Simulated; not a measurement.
# W3N4: a W vacancy, part 2 of 3

What does a W vacancy do to the electrons of W3N4 (Pm-3m host)? The defect is relaxed in a supercell and its densities are compared with the perfect crystal's.

DFT PBE, scalar-relativistic, plane waves, PAW.

**4. The neutral defect**

input.yaml

```yaml
crystal:
  lattice:
    - [8.244, 0.0, 0.0]
    - [0.0, 8.244, 0.0]
    - [0.0, 0.0, 8.244]
  atoms:
    - { symbol: W, position: [0.2537154139, 0.2502792758, 0.5061439755] }
    - { symbol: W, position: [0.2627088781, 0.7474427305, 0.0168659812] }
    - { symbol: W, position: [0.2603062068, 0.7530676682, 0.5156093391] }
    - { symbol: W, position: [0.7482466176, 0.240469709, 0.0052974604] }
    - { symbol: W, position: [0.7543028436, 0.2417231666, 0.5041313561] }
    - { symbol: W, position: [0.7598955433, 0.7391187986, 0.0179123815] }
    - { symbol: W, position: [0.7594602126, 0.7400409424, 0.5172474352] }
    - { symbol: W, position: [-0.0125209514, 0.2375152441, 0.2328091876] }
    - { symbol: W, position: [-0.0111463909, 0.2371108865, 0.7665707494] }
    - { symbol: W, position: [-0.0184026913, 0.7373702604, 0.2407370166] }
    - { symbol: W, position: [-0.0177325344, 0.7371524755, 0.7406299457] }
    - { symbol: W, position: [0.480861992, 0.2491900489, 0.2332153797] }
    - { symbol: W, position: [0.4815246997, 0.250350697, 0.754211227] }
    - { symbol: W, position: [0.483055958, 0.7493872549, 0.2407046399] }
    - { symbol: W, position: [0.4836829685, 0.74968431, 0.7396584852] }
    - { symbol: W, position: [0.2576079613, 0.0076759825, 0.2295531814] }
    - { symbol: W, position: [0.2578083555, 0.0090601239, 0.7564067927] }
    - { symbol: W, position: [0.2586486326, 0.5006137692, 0.2320530418] }
    - { symbol: W, position: [0.2587019319, 0.4966761822, 0.760131822] }
    - { symbol: W, position: [0.761164349, 0.0186118032, 0.248763791] }
    - { symbol: W, position: [0.7623231386, 0.0179461481, 0.7490339521] }
    - { symbol: W, position: [0.7602166623, 0.5207495321, 0.2379614672] }
    - { symbol: W, position: [0.7608598896, 0.5203766688, 0.7375436002] }
    - { symbol: "N", position: [0.2350616117, 0.2542872599, 0.2409616997], spin: 0.2 }
    - { symbol: "N", position: [0.2339211211, 0.2545345409, 0.7673119225], spin: 0.2 }
    - { symbol: "N", position: [0.2299679039, 0.754640951, 0.2670113223] }
    - { symbol: "N", position: [0.2304656529, 0.7543357544, 0.7663621824] }
    - { symbol: "N", position: [0.7342797341, 0.2714736601, 0.2568912762] }
    - { symbol: "N", position: [0.7339812404, 0.2704138919, 0.7556713192] }
    - { symbol: "N", position: [0.7310741622, 0.7707958714, 0.2673680715] }
    - { symbol: "N", position: [0.731601729, 0.769903396, 0.7677164945] }
    - { symbol: "N", position: [0.2533667378, -0.0012004499, -0.0036383294], spin: 0.2 }
    - { symbol: "N", position: [0.2540608369, -0.001657731, 0.4969891687] }
    - { symbol: "N", position: [0.2543623316, 0.4984022445, -0.0047552275], spin: 0.2 }
    - { symbol: "N", position: [0.2549852454, 0.5007424402, 0.4970261078] }
    - { symbol: "N", position: [0.752704798, -0.0077878244, -0.0021573178] }
    - { symbol: "N", position: [0.7558611186, -0.0067594202, 0.4977166707] }
    - { symbol: "N", position: [0.7531967757, 0.492827404, -0.0088970899] }
    - { symbol: "N", position: [0.7542423204, 0.4934740452, 0.4911030847] }
    - { symbol: "N", position: [0.0013978078, 0.2431053788, -0.001811165], spin: 0.2 }
    - { symbol: "N", position: [0.0011992795, 0.246137511, 0.4986328549] }
    - { symbol: "N", position: [0.0073198597, 0.7444689293, -0.0068280801] }
    - { symbol: "N", position: [0.007679277, 0.7446383743, 0.49340336] }
    - { symbol: "N", position: [0.4994248002, 0.2493500467, -0.0021840787], spin: 0.2 }
    - { symbol: "N", position: [0.5040473403, 0.2483503085, 0.4973303032] }
    - { symbol: "N", position: [0.5082730986, 0.7493113612, -0.007965204] }
    - { symbol: "N", position: [0.5081849252, 0.7489161511, 0.4917818742] }
    - { symbol: "N", position: [0.0075079788, -0.0106463113, 0.2455715188] }
    - { symbol: "N", position: [0.0078268032, -0.0113066196, 0.7510872979] }
    - { symbol: "N", position: [0.0062957794, 0.4903082125, 0.2427106151] }
    - { symbol: "N", position: [0.006193598, 0.4901901143, 0.7478238775] }
    - { symbol: "N", position: [0.5073980584, -0.0012633493, 0.2450457597] }
    - { symbol: "N", position: [0.5078372946, -0.0010069002, 0.7483492561] }
    - { symbol: "N", position: [0.5075037774, 0.4979291152, 0.2437553425] }
    - { symbol: "N", position: [0.5081378556, 0.4985178447, 0.7476379089] }
magnetization:
  spin_polarized: true
basis:
  ecutwfc: 420
  fft_grid_basis: typed
kpoints:
  mp_grid: { grid: [2, 2, 2] }
hamiltonian:
  xc: pbe
  pseudopotentials: { kind: paw }
scf:
  occupations: { method: gaussian, width: 0.05 }
output:
  forces: true
  stress: false
  eigenvalues: true
  bader: true
  write_density: true
  volumetric_format: npy
  populations: true
```

Launch:

```
> dft run input.yaml --threads 8 --pin off --max-ram 16384MiB --backend cpu --events-out ev --progress --plain --runs-dir out
```

What it wrote:

```text
Warning: RAYON_NUM_THREADS=8 ignored (pool sized by the plan → 8); use --threads N
Engine: dft, aarch64-unknown-linux-gnu
Pseudopotentials: kind: paw
Pseudopotential: W, paw, valence charge 14, recommended cutoff 420 eV (normal), W.paw
Pseudopotential: N, paw, valence charge 5, recommended cutoff 420 eV (normal), N.paw
Functional definition: PBE
  parameter kappa = 0.804
  parameter beta = 0.06672455060314922
  exchange = pbe_x(kappa = kappa, mu = beta*pi^2/3)
  correlation = pbe_c(beta = beta)
Crystal: 55 atoms, lattice volume = 560.291 Å³
Basis set: ecut = 420 eV, 11019 PW (Γ), exchange–correlation on 120×120×120 points (8 copies of the dense FFT grid, shifted against one another)
Bands: 297, of which v1, the nominal top of the filled ones, is band 241 counted from 1 (240 counted from 0)
Symmetry: 1 space group operations
Space group: P1 (ITA 1), of the structure as read, at distance tolerance 8.2e-5 Å
Magnetic group: BNS 1.1 (UNI 1), of the structure as read, at distance tolerance 8.2e-5 Å
k-points: 8
Non-local potential: W, projectors of the file, l = 0: 3, l = 1: 2, l = 2: 2, l = 3: 1
Non-local potential: N, projectors of the file, l = 0: 2, l = 1: 2, l = 2: 1
PAW form: soft (Blöchl's): semilocal exchange-correlation on the pseudo side does not see the compensation charge
PAW one-centre angular grid: W, 590 points (default); XC on 64 Gauss nodes
PAW one-centre angular grid: N, 110 points (default); XC on 64 Gauss nodes
Initial density: superposition of atomic densities (chi_scale 0.1, normalization cell, long waves kept (reshape's long-wave potential 0.04 eV rms))
Starting moments: Σ|m| = 1.2 μB on 6 of 55 sites
Initial wavefunctions: pseudopotential atomic-orbital guess
Functional: x = pbe(κ = 0.804, μ = 0.2195149727645171), c = pbe(β = 0.06672455060314922)
SCF iter   1: F=—  HF=-251153.696392 eV  |F-HF|=—  |Δ(HF+E_count)|=         —  Δρ=7.83e-2 (↑7.72e-2 ↓7.83e-2)  dr2=1.62e2  dr2_m=1.06e-1  M=0.026 μB ∫|m|=0.153 μB  β_m=0.30  ethr=3.10e-3  ⟨swp⟩=6.5  Hψ=17587  notcnv=0  defer=310
Mixer restart at iter 1: flushing history
preconditioner: auto → Kerker (q_TF=auto, 2.661 Å⁻¹)  [metal: Δε(μ)=0.055 eV  Ē_g=10.751 eV  σ=0.050 eV  W_gap=0.46  n_scr=178 (ndim 8)  ℏωp=27.1 eV  f_vac=0.000  D(μ)=11.62/eV (n_scr^D=80)]
spin=Collinear: Kerker preconditioning applied to the charge; magnetization (m = ρ↑ − ρ↓) channel mixes plain (no charge-response kernel on spin).
SCF iter   2: F=—  HF=-251138.293157 eV  |F-HF|=—  |Δ(HF+E_count)|=    1.54e1  Δρ=4.10e-2 (↑3.97e-2 ↓4.10e-2)  dr2=4.30e1  dr2_m=5.45e-2  M=0.032 μB ∫|m|=0.131 μB  β_m=0.44  ethr=3.10e-3  ⟨swp⟩=3.0  Hψ=8088  notcnv=0  defer=768
[... 10 lines left out ...]
SCF iter  13: F=—  HF=-251145.027003 eV  |F-HF|=—  |Δ(HF+E_count)|=   7.42e-7  Δρ=3.99e-6 (↑3.97e-6 ↓3.99e-6)  dr2=8.04e-7  dr2_m=5.21e-11  M=-0.000 μB ∫|m|=0.000 μB  β_m=0.92  ethr=6.29e-10  ⟨swp⟩=2.0  Hψ=6988  notcnv=0  defer=756
SCF iter  14: F=—  HF=-251145.027003 eV  |F-HF|=—  |Δ(HF+E_count)|=   1.52e-7  Δρ=2.56e-6 (↑2.54e-6 ↓2.56e-6)  dr2=3.30e-7  dr2_m=2.18e-11  M=-0.000 μB ∫|m|=0.000 μB  β_m=0.96  ethr=1.67e-10  ⟨swp⟩=2.0  Hψ=7026  notcnv=0  defer=756
SCF iter  15: F=-251145.027003 eV  HF=-251145.027003 eV  |F-HF|=5.89e-8  |Δ(HF+E_count)|=   1.29e-8  Δρ=1.25e-6 (↑1.25e-6 ↓1.25e-6)  dr2=8.75e-8  dr2_m=7.74e-12  M=-0.000 μB ∫|m|=0.000 μB  ethr=2.07e-11  ⟨swp⟩=11.4  Hψ=24164  notcnv=0
SCF 1 converged in 15 iterations: F = -251145.027003 eV  dr2 = 8.75e-8
WARN: the starting moments were not kept: the SCF closed with an absolute magnetisation of 5.7e-5 μB, where they sum to 1.2 μB in size (6 sites). That is at most 0.1 of that sum. Measured as dr2_m measures the in/out step, that magnetisation stands 5.4e-11 eV from none, at or under the dr2_threshold of 1.0e-7 eV: it is no larger than a step whose dr2_m would equal this threshold. The system may hold no moment; this SCF shows only that its start led to no more than that. To try another start: raise the starting moments (crystal.atoms[].spin, magnetization.per_species, magnetization.initial_magnetization, or on a non-collinear deck that types none of these the spinor_matrix: blocks that start its atoms; where the total moment is fixed, keep their sum and leave initial_magnetization as it is; typed ones take the place of any that the run laid by itself, positive ones on a crystal's lanthanoids without a Hubbard term where scf.initial_density.shell_occupations: [] is typed) or, if the notice of its spin-set hold's release reads "site moments contracting" or "site moments show no strong build", lengthen the hold (scf.mixing.spin_hold: { on: { confirm: 4 } }). Each may lead to a state that holds a moment. A second SCF, from the converged charge density, with the starting moments and any scf.initial_density.shell_occupations laid on it anew, would have followed, and was not run: the deck does not ask for one (magnetization.retry_lost_moments is false, the default). To let it run, set magnetization.retry_lost_moments: true and run the deck again, where that key's refused combinations let it; where memory then withholds it, that run's warning says so.
SCF converged after 15 iterations
Magnetization: -0.0000 μB (241.0000 up, 241.0000 down)
Absolute magnetization: 0.0001 μB (∫|ρ↑−ρ↓|, with the PAW one-centre terms)
Spin contamination: 0.0000 ħ² per cell (⟨S²⟩ above its minimum at these occupations)
Per-site moments (μB) at R_I (Å): [(-1.3072356875419079e-6, 0.8518439895986557), (-2.854750958692104e-7, 0.8393605128459435), (-1.0436303722304234e-6, 0.8367627061391675), (-6.512957899586969e-7, 0.8447535765049023), (-1.3525488653170627e-6, 0.8399507060384325), (-6.915421045765634e-7, 0.8428061649614714), (-1.0691267766621216e-6, 0.8433748316758627), (-8.076801486174017e-7, 0.7994905101759817), (-1.1319029112773393e-6, 0.7890697290334885), (-5.50825147505048e-7, 0.8443860176971478), (-7.087969993411989e-7, 0.8441192886702313), (-8.724757167239008e-7, 0.8029964318553162), (-5.75083462583605e-7, 0.8306547029593663), (-9.14350908115246e-7, 0.8499761321492904), (-9.159973835356046e-7, 0.847053724542116), (-1.4862382404758236e-6, 0.7937080655709426), (-1.4942487137090225e-6, 0.8168878797589517), (-1.3782458328822776e-6, 0.8054690576684846), (-1.5542556819087608e-6, 0.7996945786634578), (-1.3107299754804811e-6, 0.843686199814207), (-1.0994551405366512e-6, 0.8408067752953288), (-1.108533345680074e-6, 0.8433622984742373), (-1.1163254926611458e-6, 0.8413124296463139), (1.8255946880125128e-7, 0.8364756673898032), (1.865176454935097e-7, 0.8280999397948153), (7.88209642618393e-8, 0.8513625480602129), (6.775002496865178e-8, 0.8505688027475355), (-1.6927277341932353e-8, 0.8495751673255912), (-3.5904399906603914e-8, 0.8563520411782901), (-3.296698119627843e-8, 0.8512790479661031), (2.0304968475574267e-8, 0.8512484849974813), (6.640221289374912e-7, 0.7937080655709426), (1.953923451605895e-7, 0.8367627061391675), (6.410513303580494e-7, 0.7996945786634578), (2.1856988139840665e-7, 0.8523126964054061), (2.653282213007812e-7, 0.8447535765049023), (2.584640997511892e-7, 0.8453004423296244), (1.318558782331874e-7, 0.8428061649614714), (2.8557322102268187e-7, 0.8433370047040982), (4.5871307253393625e-7, 0.7890697290334885), (3.199780097038643e-7, 0.8399507060384325), (1.0997116609737968e-7, 0.8457950948251399), (1.741390279275144e-7, 0.8455440025642086), (4.887596197724479e-7, 0.8029964318553162), (2.923387440604823e-7, 0.8516438266358144), (2.0545090237810372e-7, 0.8393605128459435), (1.6651671247015363e-7, 0.8469519524016053), (2.2314825153420467e-7, 0.843686199814207), (2.3159482018244948e-7, 0.8408067752953288), (2.909987359549791e-7, 0.8433622984742373), (3.562126018905201e-7, 0.8413124296463139), (2.7473619639865357e-7, 0.8516236887101557), (2.0999205469989194e-7, 0.8513908744929435), (2.0632331016520282e-7, 0.8472536016866061), (1.9443084553544073e-7, 0.8490627106385766)]
Free energy (F): -251145.027003 eV
Harris-Foulkes:  -251145.027003 eV  (|F-HF|=5.89e-8)
Internal energy: -251145.004247 eV  (E = F + TS)
E sigma→0 (E₀):  -251145.015625 eV
Entropy (-TS):   -0.022756 eV (-0.414 meV/atom)
Fermi energy:    19.128013 eV
--- Per-component energies (eV) ---
  E_band       = -1926.456226
  E_kinetic    = 14688.259043
  E_local      = -23178.478765  (includes V_loc(G=0)·N_el)
  E_nonlocal   = 1455.528398
  E_hartree    = 8291.345908
  E_xc         = -8099.458140
  E_vxc        = -7986.194792  (∫ρ·V_xc dr)
  E_paw        = -201012.237004  (= ΣΔE_a)
  E_vpaw       = -3488.272622  (= ΣTr[D̂ρ^β])
  E_aug_tail   = 0.002065  (compensation charges beyond the density's cutoff)
  E_ewald      = -43289.965753
  E_smearing   = -0.022756  (= −TS)
  E_closure    = -0.000000  (closes the sum)
  Σ components = -251145.027003   (vs F -251145.027003, Δ=0.00e0)
--- Forces (eV/Å), atoms counted from 1 ---
  atom   1  W      0.00569569    -0.02039169    -0.00425543
  atom   2  W     -0.00082771    -0.02326836    -0.01428281
  atom   3  W      0.00074553    -0.00761955     0.00077494
  atom   4  W     -0.00121244    -0.01031216     0.02120760
  atom   5  W      0.00522530     0.01133659    -0.00035448
  atom   6  W      0.00447993    -0.00589769    -0.00272218
  atom   7  W      0.01384819    -0.00607321    -0.00128526
  atom   8  W      0.00007990     0.00917236    -0.00659003
  atom   9  W     -0.00398326     0.00403808    -0.00299368
  atom  10  W      0.00231193     0.01739108    -0.00139048
  atom  11  W      0.00406303     0.00569544     0.00639643
  atom  12  W      0.01166537    -0.01361118     0.00381709
  atom  13  W     -0.01176801     0.01099293     0.01055815
  atom  14  W      0.01134740    -0.00139362    -0.00049928
  atom  15  W     -0.01159987     0.00971288    -0.00232842
  atom  16  W      0.00608783     0.00940868    -0.01951135
  atom  17  W     -0.00392415     0.00327075    -0.04376114
  atom  18  W     -0.00573611     0.02050105     0.00257082
  atom  19  W     -0.00983337     0.00058248     0.01328397
  atom  20  W      0.00369990     0.00936233     0.00359355
  atom  21  W     -0.01078434     0.00165833    -0.01167628
  atom  22  W      0.00156757     0.00122637    -0.00784929
  atom  23  W     -0.00789678    -0.00793989     0.00952490
  atom  24  N     -0.00727110     0.00144274     0.02008893
  atom  25  N      0.00105656     0.00854313     0.00130009
  atom  26  N     -0.00575896     0.00859339    -0.00104229
  atom  27  N      0.00510985     0.01753238     0.00962755
  atom  28  N     -0.01189370    -0.00526593    -0.00484074
  atom  29  N      0.00942316    -0.00075423    -0.00625540
  atom  30  N     -0.01352270    -0.00876938     0.00238917
  atom  31  N      0.00611148    -0.00110536     0.00193937
  atom  32  N      0.00127204    -0.01516402     0.02228362
  atom  33  N      0.00017719    -0.00190067    -0.00334162
  atom  34  N      0.00471548    -0.01004997    -0.01167944
  atom  35  N     -0.00144055    -0.00127795    -0.00101221
  atom  36  N     -0.00202880     0.00225851     0.00389227
  atom  37  N      0.00189670     0.00368467     0.00323036
  atom  38  N     -0.00326404     0.00438521    -0.00311149
  atom  39  N     -0.00124854    -0.00380951    -0.00212108
  atom  40  N      0.00010917    -0.00127723    -0.00049156
  atom  41  N     -0.00463532     0.00032841     0.00609470
  atom  42  N     -0.00087386     0.00208904    -0.00159847
  atom  43  N      0.00012229    -0.00008358     0.00270781
  atom  44  N      0.00441247    -0.00017283    -0.00424774
  atom  45  N     -0.00617521    -0.00039236    -0.00101892
  atom  46  N     -0.00237118    -0.00022225     0.00691459
  atom  47  N     -0.00241187    -0.00032343     0.00637684
  atom  48  N      0.00008656    -0.00384469    -0.00063898
  atom  49  N      0.01063226    -0.00287801    -0.00218619
  atom  50  N      0.00360868    -0.00447341     0.00178183
  atom  51  N      0.00484209    -0.00345856    -0.00143021
  atom  52  N     -0.00160405     0.01015845     0.00095913
  atom  53  N      0.00343332    -0.00627743     0.00134967
  atom  54  N     -0.00233145     0.00425821     0.00092344
  atom  55  N      0.00654872    -0.00959992     0.00096356
  max |Σ_I F_I| component: 3.39e-5 eV/Å
--- Band table (eV; the first three rows and the last of 16) ---
[... 4 lines left out ...]
--- Löwdin populations: 55 sites ---
  site symbol       q [e]    m [muB]
     0      W     12.9937    -0.0000
     1      W     12.9896    -0.0000
     2      W     12.9544    -0.0000
     3      W     12.9601    -0.0000
     4      W     12.9288    -0.0000
     5      W     12.9930    -0.0000
     6      W     13.0055    -0.0000
     7      W     12.9440    -0.0000
     8      W     12.9432    -0.0000
     9      W     12.9962    -0.0000
    10      W     12.9980    -0.0000
    11      W     12.9060    -0.0000
    12      W     12.9308    -0.0000
    13      W     12.9894    -0.0000
    14      W     12.9960    -0.0000
    15      W     12.9067    -0.0000
    16      W     12.9196    -0.0000
    17      W     12.9241    -0.0000
    18      W     12.9143    -0.0000
    19      W     12.9919    -0.0000
    20      W     12.9946    -0.0000
    21      W     12.9986    -0.0000
    22      W     13.0012    -0.0000
    23      N      5.6362     0.0000
    24      N      5.5882     0.0000
    25      N      5.6711     0.0000
    26      N      5.6834     0.0000
    27      N      5.6727    -0.0000
    28      N      5.6780    -0.0000
    29      N      5.6561    -0.0000
    30      N      5.6567     0.0000
    31      N      5.6083     0.0000
    32      N      5.7395     0.0000
    33      N      5.5885     0.0000
    34      N      5.7609     0.0000
    35      N      5.6945     0.0000
    36      N      5.6910     0.0000
    37      N      5.6985     0.0000
    38      N      5.6895     0.0000
    39      N      5.5546     0.0000
    40      N      5.7596     0.0000
    41      N      5.7032     0.0000
    42      N      5.6955     0.0000
    43      N      5.6311     0.0000
    44      N      5.7399     0.0000
    45      N      5.6927     0.0000
    46      N      5.6861     0.0000
    47      N      5.6889     0.0000
    48      N      5.6820     0.0000
    49      N      5.6910     0.0000
    50      N      5.6885     0.0000
    51      N      5.7002     0.0000
    52      N      5.6969     0.0000
    53      N      5.6945     0.0000
    54      N      5.6908     0.0000
  spilling = 0.004381 (of n_electrons = 482.000000)
--- Bader charges: 55 sites ---
  site symbol  charge [e]  shift [e]    m [muB]
     0      W      1.9611     0.0015     0.0000
     1      W      1.9022     0.0009     0.0000
     2      W      2.0325     0.0006     0.0000
     3      W      1.9683     0.0008     0.0000
     4      W      2.0889     0.0005     0.0000
     5      W      1.9136     0.0010     0.0000
     6      W      1.9051     0.0010     0.0000
     7      W      2.0176     0.0001     0.0000
     8      W      2.0345     0.0005     0.0000
     9      W      1.9154     0.0009     0.0000
    10      W      1.9175     0.0009     0.0000
    11      W      2.0991     0.0003     0.0000
    12      W      2.0509     0.0005     0.0000
    13      W      1.9427     0.0010     0.0000
    14      W      1.9414     0.0010     0.0000
    15      W      2.0962     0.0004     0.0000
    16      W      2.0831     0.0001     0.0000
    17      W      2.0650     0.0000     0.0000
    18      W      2.1046     0.0004     0.0000
    19      W      1.9307     0.0010     0.0000
    20      W      1.9307     0.0009     0.0000
    21      W      1.8967     0.0010     0.0000
    22      W      1.8983     0.0009     0.0000
    23      N     -1.5390     0.0002     0.0000
    24      N     -1.5146     0.0001     0.0000
    25      N     -1.6231     0.0017     0.0000
    26      N     -1.6481     0.0018     0.0000
    27      N     -1.6319     0.0017     0.0000
    28      N     -1.6409     0.0018     0.0000
    29      N     -1.5854     0.0016     0.0000
    30      N     -1.5863     0.0016     0.0000
    31      N     -1.2537     0.0019     0.0000
    32      N     -1.4198     0.0008     0.0000
    33      N     -1.2440     0.0022     0.0000
    34      N     -1.4255     0.0011     0.0000
    35      N     -1.3970     0.0005     0.0000
    36      N     -1.3970     0.0005     0.0000
    37      N     -1.3911     0.0004     0.0000
    38      N     -1.3863     0.0003     0.0000
    39      N     -1.2225     0.0025     0.0000
    40      N     -1.4205     0.0010     0.0000
    41      N     -1.3875     0.0005     0.0000
    42      N     -1.3853     0.0005     0.0000
    43      N     -1.2661     0.0015     0.0000
    44      N     -1.4103     0.0009     0.0000
    45      N     -1.3843     0.0004     0.0000
    46      N     -1.3827     0.0004     0.0000
    47      N     -1.3907     0.0003     0.0000
    48      N     -1.3859     0.0002     0.0000
    49      N     -1.3915     0.0003     0.0000
    50      N     -1.3889     0.0003     0.0000
    51      N     -1.4008     0.0006     0.0000
    52      N     -1.3977     0.0006     0.0000
    53      N     -1.4000     0.0005     0.0000
    54      N     -1.3979     0.0005     0.0000
  estimated error of the sums over rays = 6.3e-4 e
```

Run time: 3 min. Hardware: 8 threads of Arm Neoverse V1, shared host; peak memory 6.2 GiB.

Density of the defect cell less that of the perfect one in a lattice plane of the grid's cell (edges 8.24 and 8.24 Å, at 0.254 of the third edge), which holds W and N.

Ten even steps from '0' (-5.22 e/Å³) to '9' (1.86 e/Å³):
```
777651015677777776667777
777765556777777777677777
877777777778777777777788
776788777798766778767798
865787666797865787766787
556776666787756777666776
667777777777667777777776
777777777777777777777777
777777788777777777777777
777767777777777767777777
777766677777777766677777
777776677777777777777777
667777777776667777777776
546777666776645778767776
865787766797865787666787
776788777898766777666798
877777777789877777777788
777765556777777777777777
777651015677777777777777
776630103667777777777777
```
Columns run along the first of these edges and rows up along the second, over one cell in 24 and 20 even steps from the bottom left corner. Atoms in the plane (fractional): W at (0.25, 0.51), W at (0.75, 0.01), W at (0.75, 0.50), W at (0.99, 0.23), W at (0.99, 0.77), W at (0.48, 0.23), W at (0.48, 0.75), N at (0.24, 0.24), N at (0.23, 0.77), N at (0.73, 0.26), N at (0.73, 0.76), N at (0.00, 1.00), N at (0.00, 0.50), N at (0.50, 1.00), N at (0.50, 0.50).

(Part 2 of 3 ends here.)
